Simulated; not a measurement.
# YRh: response to strain

Aim: deform YRh (equal xx and yy strain of +2 %) and compute stress, forces and field gradients with LAPW, PAW and all-electron datasets made for the crystal.

Method: DFT PBEsol, scalar-relativistic.

## Step 1: The structure to begin with

The structure is cubic, space group Pm-3m (No. 221). Conventional cell: a = 3.407 Å, b = 3.407 Å, c = 3.407 Å, α = 90.00°, β = 90.00°, γ = 90.00°. Around Y (site symmetry m-3m) lie 8 Rh at 2.95 Å. Rh (site symmetry m-3m) is surrounded by 8 Y at 2.95 Å.

Structure file:

```
CELL_PARAMETERS angstrom
3.40700 0.00000 0.00000
0.00000 3.40700 0.00000
0.00000 0.00000 3.40700
ATOMIC_POSITIONS crystal
Y 0.50000 0.50000 0.50000
Rh 0.00000 0.00000 0.00000
```

Atoms are numbered in the order of the input: Y1, Rh2.

## Step 2: After the deformation

Space group Pm-3m before, P4/mmm after.

## Step 3: LAPW, all electrons

The input, input.yaml:

```yaml
crystal:
  lattice:
    - [3.47514, 0.0, 0.0]
    - [0.0, 3.47514, 0.0]
    - [0.0, 0.0, 3.407]
  atoms:
    - { symbol: "Y", position: [0.5, 0.5, 0.5] }
    - { symbol: Rh, position: [0.0, 0.0, 0.0] }
kpoints:
  mp_grid: { grid: [11, 11, 11] }
  band_path:
    path:
      - [0.0, 0.0, 0.0]
      - [0.0, 0.5, 0.0]
      - [0.5, 0.5, 0.0]
      - [0.0, 0.0, 0.0]
      - [0.0, 0.0, 0.5]
      - [0.0, 0.5, 0.5]
      - [0.5, 0.5, 0.5]
      - [0.0, 0.0, 0.5]
      - [0.0, 0.5, 0.0]
    npoints: 5
scf:
  occupations: { method: fermi_dirac, width: 0.05 }
hamiltonian:
  xc: pbesol
  pseudopotentials: { kind: all_electron, lapw: { basis_error: 0.001 } }
output:
  forces: true
  stress: true
  eigenvalues: true
```

Command:

```
$ dft run input.yaml --threads 1 --pin off --max-ram 3072MiB --backend cpu --events-out ev --progress --plain --runs-dir out
```

What it wrote:

```text
LAPW: plane waves up to 7.292 Å⁻¹, error target 1.0e-3 eV per atom; small_component_spin mean_spin; Y in spheres of 1.445 Å, 27 of its electrons in bands, Dirac shells []; Rh in spheres of 1.545 Å, 17 of its electrons in bands, Dirac shells []
Engine: dft
Pseudopotentials: kind: all_electron
Pseudopotential: Y, LAPW, valence charge 27, Koelling and Harmon's equation, gaussian nucleus
Pseudopotential: Rh, LAPW, valence charge 17, Koelling and Harmon's equation, gaussian nucleus
Functional definition: PBEsol
  exchange = pbesol_x
  correlation = pbesol_c
Crystal: 2 atoms, lattice volume = 41.145 Å³
Basis set: ecut = 202.5636496746503 eV, 255 PW (Γ), exchange–correlation at level 2
Bands: 27, of which v1, the nominal top of the filled ones, is band 22 counted from 1 (21 counted from 0)
Symmetry: 16 space group operations
Space group: P4/mmm (ITA 123), of the structure as read, at distance tolerance 3.5e-5 Å
k-points: 126 of 1331
Non-local potential: Y, projectors of the file, none
Non-local potential: Rh, projectors of the file, none
Initial density: superposition of atomic densities (chi_scale 0.1, normalization cell, long waves kept (reshape's long-wave potential 0.00 eV rms))
Initial wavefunctions: plane waves of lowest kinetic energy (no species holds an atomic orbital)
Functional: x = pbesol(κ = 0.804, μ = 0.12345679012345678), c = pbesol(β = 0.046)
iter 1 solved again at ethr=2.70e-4 eV; its pass at ethr=1.00e-1 eV (dr2=1.19e-1 eV) is discarded
SCF iter   1: F=—  HF=-222190.915587 eV  |F-HF|=—  |Δ(HF+E_count)|=         —  Δρ=2.03e-2  dr2=1.20e-1  ethr=2.70e-4  ⟨swp⟩=2.7  Hψ=22943  notcnv=0
preconditioner: auto → Kerker (q_TF=auto, 2.759 Å⁻¹)  [metal: Δε(μ)=0.061 eV  Ē_g=11.757 eV  σ=0.050 eV  W_gap=0.29  n_scr=18 (ndim 8)  ℏωp=24.6 eV  f_vac=0.000  D(μ)=0.55/eV (n_scr^D=0)]
SCF iter   2: F=—  HF=-222191.936092 eV  |F-HF|=—  |Δ(HF+E_count)|=    1.02e0  Δρ=4.91e-2  dr2=2.13e0  ethr=2.70e-4  ⟨swp⟩=3.0  Hψ=11714  notcnv=0  recentre
SCF iter   3: F=—  HF=-222190.538330 eV  |F-HF|=—  |Δ(HF+E_count)|=    1.40e0  Δρ=1.46e-2  dr2=1.86e-1  ethr=2.70e-4  ⟨swp⟩=3.0  Hψ=11533  notcnv=0
SCF iter   4: F=—  HF=-222190.496501 eV  |F-HF|=—  |Δ(HF+E_count)|=   4.18e-2  Δρ=6.87e-3  dr2=1.81e-2  ethr=2.70e-4  ⟨swp⟩=2.0  Hψ=10345  notcnv=0
SCF iter   5: F=—  HF=-222190.484015 eV  |F-HF|=—  |Δ(HF+E_count)|=   1.25e-2  Δρ=3.02e-3  dr2=2.38e-3  ethr=4.12e-5  ⟨swp⟩=2.0  Hψ=10256  notcnv=0
SCF iter   6: F=—  HF=-222190.478554 eV  |F-HF|=—  |Δ(HF+E_count)|=         —  Δρ=3.46e-3  dr2=1.20e-2  ethr=5.40e-6  ⟨swp⟩=3.0  Hψ=10942  notcnv=0
the basis was enlarged: its passes take 736.4 KiB over the memory plan, 1 of 1 planned eigensolver slots
SCF iter   7: F=—  HF=-222190.476817 eV  |F-HF|=—  |Δ(HF+E_count)|=   1.74e-3  Δρ=2.41e-3  dr2=5.58e-3  ethr=5.40e-6  ⟨swp⟩=2.0  Hψ=10175  notcnv=0
iter 8 solved again at ethr=5.17e-7 eV; its pass at ethr=5.40e-6 eV (dr2=2.27e-4 eV) is discarded
SCF iter   8: F=—  HF=-222190.475092 eV  |F-HF|=—  |Δ(HF+E_count)|=   1.72e-3  Δρ=4.94e-4  dr2=2.27e-4  ethr=5.17e-7  ⟨swp⟩=2.0  Hψ=16832  notcnv=0
SCF iter   9: F=—  HF=-222190.475031 eV  |F-HF|=—  |Δ(HF+E_count)|=   6.14e-5  Δρ=1.04e-4  dr2=9.07e-6  ethr=5.17e-7  ⟨swp⟩=2.0  Hψ=10242  notcnv=0
SCF iter  10: F=—  HF=-222190.475028 eV  |F-HF|=—  |Δ(HF+E_count)|=   2.64e-6  Δρ=2.23e-5  dr2=4.15e-7  ethr=2.06e-8  ⟨swp⟩=2.0  Hψ=10242  notcnv=0
SCF iter  11: F=—  HF=-222190.475028 eV  |F-HF|=—  |Δ(HF+E_count)|=   1.12e-7  Δρ=6.22e-6  dr2=2.46e-8  ethr=9.44e-10  ⟨swp⟩=2.0  Hψ=10243  notcnv=0
SCF iter  12: F=-222190.475028 eV  HF=-222190.475028 eV  |F-HF|=8.15e-10  |Δ(HF+E_count)|=   2.35e-8  Δρ=2.31e-6  dr2=2.42e-9  ethr=5.59e-11  ⟨swp⟩=2.0  Hψ=10242  notcnv=0
SCF 1 converged in 12 iterations: F = -222190.475028 eV  dr2 = 2.42e-9
NSCF: frozen V_eff on 41 k-points
SCF converged after 12 iterations
Free energy (F): -222190.475028 eV
Harris-Foulkes:  -222190.475028 eV  (|F-HF|=8.15e-10)
Internal energy: -222190.470068 eV  (E = F + TS)
E sigma→0 (E₀):  -222190.472548 eV
Entropy (-TS):   -0.004960 eV (-2.480 meV/atom)
Fermi energy:    16.658207 eV
--- Per-component energies (eV) ---
  E_band       = -3073.887740
  E_kinetic    = 230474.894358
  E_xc         = -6646.985933
  E_electrostatic = -446018.378493  (all electrons and nuclei)
  E_smearing   = -0.004960  (= −TS)
  E_closure    = 0.000000  (closes the sum)
  E_atoms      = -222175.808540  (free atoms, spherical and without spin; not in F)
  Σ components = -222190.475028   (vs F -222190.475028, Δ=0.00e0)
  Basis errors (estimates in eV, not in F): energy 2.2e-4 per atom: plane waves 1.8e-4 (9.4e-5 summed), levels above the bands 2.7e-53, relativity 1.5e-8, radial functions 3.5e-5, core shells 8.6e-7; eigenvalues (radial functions only) 1.9e-6; not estimated: angular momenta, meshes, grids; target (lapw.basis_error) 1.0e-3; muffin-tin radii Y 1.445 Å, Rh 1.545 Å
--- Forces (eV/Å), atoms counted from 1 ---
  atom   1  Y     -0.00000000     0.00000000     0.00000000
  atom   2  Rh     0.00000000     0.00000000     0.00000000
  max |Σ_I F_I| component: 4.31e-30 eV/Å
--- Stress (GPa, compression-positive) ---
       -7.145878       0.000000       0.000000
        0.000000      -7.145878       0.000000
        0.000000       0.000000      -5.180558
  P = ⅓ Tr σ = -6.4908 GPa (-64.908 kbar)
--- Band table (eV; the first three rows and the last of 126) ---
  k-point 0: bands = ["-263.5578", "-263.5545", "-263.5545", "-128.4339", "-128.4309", "-128.4269", "-128.4269", "-128.4243", "-61.1868", "-29.1158", "-29.1158", "-29.0983", "-25.4429", "-5.2994", "-5.2994", "-5.2806", "10.8760", "12.9677", "13.0035", "15.0327", "15.1375", "15.1375", "18.7378", "18.9230", "22.3777", "22.4071", "22.4071"]
  k-point 1: bands = ["-263.5578", "-263.5545", "-263.5545", "-128.4339", "-128.4309", "-128.4269", "-128.4269", "-128.4243", "-61.1867", "-29.1156", "-29.1156", "-29.1011", "-25.4388", "-5.3263", "-5.2966", "-5.2966", "11.0318", "13.0270", "13.1058", "15.0579", "15.1162", "15.1162", "18.7960", "18.8029", "21.7178", "21.7178", "22.3115"]
  k-point 2: bands = ["-263.5578", "-263.5545", "-263.5545", "-128.4339", "-128.4309", "-128.4269", "-128.4269", "-128.4243", "-61.1864", "-29.1150", "-29.1150", "-29.1088", "-25.4275", "-5.4467", "-5.2892", "-5.2892", "11.4786", "13.1973", "13.3820", "15.0626", "15.0626", "15.1273", "18.4715", "18.8837", "20.7026", "20.7026", "22.1340"]
  k-point 125: bands = ["-263.5578", "-263.5545", "-263.5545", "-128.4339", "-128.4309", "-128.4269", "-128.4269", "-128.4243", "-61.1835", "-29.1339", "-29.1339", "-29.1231", "-25.3353", "-5.7016", "-5.6322", "-5.6315", "14.2338", "14.3188", "14.3401", "15.4806", "15.5323", "15.7098", "16.3216", "16.4147", "21.7007", "22.8897", "22.9918"]
```

It took 37 s on 1 thread of Arm Neoverse V2, shared host; peak memory 0.5 GiB.

Result: pressure -6.49 GPa; no gap.

## Step 4: PAW with frozen cores

The input, input.yaml:

```yaml
crystal:
  lattice:
    - [3.47514, 0.0, 0.0]
    - [0.0, 3.47514, 0.0]
    - [0.0, 0.0, 3.407]
  atoms:
    - { symbol: "Y", position: [0.5, 0.5, 0.5] }
    - { symbol: Rh, position: [0.0, 0.0, 0.0] }
kpoints:
  mp_grid: { grid: [11, 11, 11] }
scf:
  occupations: { method: fermi_dirac, width: 0.05 }
hamiltonian:
  xc: pbesol
  pseudopotentials: { kind: paw }
output:
  forces: true
  stress: true
  eigenvalues: true
  efg: { contact_densities: true }
```

Command:

```
$ dft run input.yaml --threads 1 --pin off --max-ram 3072MiB --backend cpu --events-out ev --progress --plain --runs-dir out
```

What it wrote:

```text
Y, Rh: output.efg is read without spin–orbit coupling, which moves field gradients at and beside such atoms by some per cent and up to a factor of two; PAW files take it under magnetization.noncollinear and magnetization.spin_orbit
[... 1 set-up line as earlier in the session ...]
Pseudopotentials: kind: paw
Pseudopotential: Y, paw, valence charge 11, recommended cutoff 420 eV (normal)
Pseudopotential: Rh, paw, valence charge 17, recommended cutoff 420 eV (normal)
[... 3 set-up lines as earlier in the session ...]
Crystal: 2 atoms, lattice volume = 41.145 Å³
Basis set: ecut = 420 eV, 791 PW (Γ), exchange–correlation on 48×48×48 points (8 copies of the dense FFT grid, shifted against one another)
Bands: 18, of which v1, the nominal top of the filled ones, is band 14 counted from 1 (13 counted from 0)
[... 2 set-up lines as earlier in the session ...]
k-points: 126 of 1331
Non-local potential: Y, projectors of the file, l = 0: 3, l = 1: 2, l = 2: 2, l = 3: 1
Non-local potential: Rh, projectors of the file, l = 0: 3, l = 1: 2, l = 2: 2, l = 3: 1
PAW form: soft (Blöchl's): semilocal exchange-correlation on the pseudo side does not see the compensation charge
PAW frozen core: Y, regenerated for the run's functional, and the local potential with it (the file was generated under x = pbe(κ = 0.804, μ = 0.2195149727645171), c = pbe(β = 0.06672455060314922))
PAW frozen core: Rh, regenerated for the run's functional, and the local potential with it (the file was generated under x = pbe(κ = 0.804, μ = 0.2195149727645171), c = pbe(β = 0.06672455060314922))
PAW one-centre angular grid: Y, 590 points (default); XC on 64 Gauss nodes
PAW one-centre angular grid: Rh, 590 points (default); XC on 64 Gauss nodes
Initial density: superposition of atomic densities (neutral atoms: chi_scale 0, normalization atom), corrected by the library's trained network
Initial wavefunctions: pseudopotential atomic-orbital guess
[... 1 set-up line as earlier in the session ...]
SCF iter   1: F=—  HF=-10135.394717 eV  |F-HF|=—  |Δ(HF+E_count)|=         —  Δρ=1.16e-2  dr2=7.96e-2  ethr=1.77e-3  ⟨swp⟩=4.8  Hψ=9456  notcnv=0
preconditioner: auto → Kerker (q_TF=auto, 2.559 Å⁻¹)  [metal: Δε(μ)=0.014 eV  Ē_g=11.315 eV  σ=0.050 eV  W_gap=0.07  n_scr=10 (ndim 8)  ℏωp=24.6 eV  f_vac=0.000  D(μ)=0.57/eV (n_scr^D=0)]
SCF iter   2: F=—  HF=-10135.387721 eV  |F-HF|=—  |Δ(HF+E_count)|=   7.00e-3  Δρ=4.42e-3  dr2=1.30e-2  ethr=2.84e-4  ⟨swp⟩=1.7  Hψ=3385  notcnv=0
SCF iter   3: F=—  HF=-10135.386209 eV  |F-HF|=—  |Δ(HF+E_count)|=   1.51e-3  Δρ=8.74e-4  dr2=2.43e-4  ethr=4.64e-5  ⟨swp⟩=1.9  Hψ=2434  notcnv=0
SCF iter   4: F=—  HF=-10135.386175 eV  |F-HF|=—  |Δ(HF+E_count)|=   3.36e-5  Δρ=1.23e-4  dr2=1.27e-5  ethr=8.69e-7  ⟨swp⟩=2.3  Hψ=3888  notcnv=0
SCF iter   5: F=—  HF=-10135.386176 eV  |F-HF|=—  |Δ(HF+E_count)|=   1.00e-6  Δρ=3.80e-5  dr2=5.25e-7  ethr=4.53e-8  ⟨swp⟩=2.2  Hψ=3165  notcnv=0
SCF iter   6: F=-10135.386176 eV  HF=-10135.386176 eV  |F-HF|=2.98e-8  |Δ(HF+E_count)|=   1.11e-7  Δρ=9.92e-6  dr2=4.42e-8  ethr=3.57e-10  ⟨swp⟩=5.0  Hψ=9411  notcnv=0
SCF 1 converged in 6 iterations: F = -10135.386176 eV  dr2 = 4.42e-8
SCF converged after 6 iterations
Free energy (F): -10135.386176 eV
Harris-Foulkes:  -10135.386176 eV  (|F-HF|=2.98e-8)
Internal energy: -10135.381212 eV  (E = F + TS)
E sigma→0 (E₀):  -10135.383694 eV
Entropy (-TS):   -0.004965 eV (-2.482 meV/atom)
Fermi energy:    14.758855 eV
--- Per-component energies (eV) ---
  E_band       = -261.481816
  E_kinetic    = 879.886765
  E_local      = -2620.485928  (includes V_loc(G=0)·N_el)
  E_nonlocal   = 410.868713
  E_hartree    = 936.739314
  E_xc         = -392.521878
  E_vxc        = -476.363256  (∫ρ·V_xc dr)
  E_paw        = -6298.765325  (= ΣΔE_a)
  E_vpaw       = -328.855864  (= ΣTr[D̂ρ^β])
  E_aug_tail   = 0.000830  (compensation charges beyond the density's cutoff)
  E_ewald      = -3051.528676
  E_core_change = 0.424972  (= ΣΔE_core)
  E_smearing   = -0.004965  (= −TS)
  E_closure    = 0.000000  (closes the sum)
  Σ components = -10135.386176   (vs F -10135.386176, Δ=0.00e0)
--- Forces (eV/Å), atoms counted from 1 ---
  atom   1  Y      0.00000000     0.00000000     0.00000000
  atom   2  Rh    -0.00000000    -0.00000000     0.00000000
  max |Σ_I F_I| component: 4.34e-30 eV/Å
--- Stress (GPa, compression-positive) ---
       -7.145742       0.000000       0.000000
        0.000000      -7.145742       0.000000
        0.000000       0.000000      -5.179569
  P = ⅓ Tr σ = -6.4904 GPa (-64.904 kbar)
--- PAW observables at the nuclei: V_zz in 10²¹ V/m², potentials from the cell's mean, atoms counted from 1 ---
  atom   1  Y  V_zz =    +0.949050   η = 0.0000   by run symmetry: allowed
            electrostatic potential = -5720.969214 V   contact ρ = 443165.705998 e/Å³
  atom   2  Rh V_zz =    -1.669623   η = 0.0000   by run symmetry: allowed
            electrostatic potential = -7022.415359 V   contact ρ = 788681.572233 e/Å³
--- Band table (eV; the first three rows and the last of 126) ---
  k-point 0: bands = ["-63.0869", "-31.0210", "-31.0210", "-31.0029", "-27.3419", "-7.1991", "-7.1991", "-7.1805", "8.9761", "11.0690", "11.1050", "13.1334", "13.2383", "13.2383", "16.8371", "17.0223", "20.4764", "20.5059"]
  k-point 1: bands = ["-63.0868", "-31.0207", "-31.0207", "-31.0057", "-27.3377", "-7.2262", "-7.1964", "-7.1964", "9.1320", "11.1283", "11.2073", "13.1586", "13.2171", "13.2171", "16.8954", "16.9025", "19.8176", "19.8176"]
  k-point 2: bands = ["-63.0865", "-31.0202", "-31.0202", "-31.0133", "-27.3265", "-7.3467", "-7.1891", "-7.1891", "9.5790", "11.2987", "11.4835", "13.1635", "13.1635", "13.2280", "16.5718", "16.9833", "18.8033", "18.8033"]
  k-point 125: bands = ["-63.0836", "-31.0391", "-31.0390", "-31.0277", "-27.2342", "-7.6015", "-7.5321", "-7.5314", "12.3349", "12.4199", "12.4411", "13.5816", "13.6334", "13.8111", "14.4220", "14.5153", "19.8007", "20.9897"]
```

Run time: 5.3 s. Hardware: 1 thread of Arm Neoverse V2, shared host; peak memory 0.41 GiB.

This run gives: pressure -6.49 GPa; no gap; Vzz Y1 0.95 (η = 0.00), Rh2 -1.67 (η = 0.00) (10²¹ V/m²).

[end of part 1 of 2]
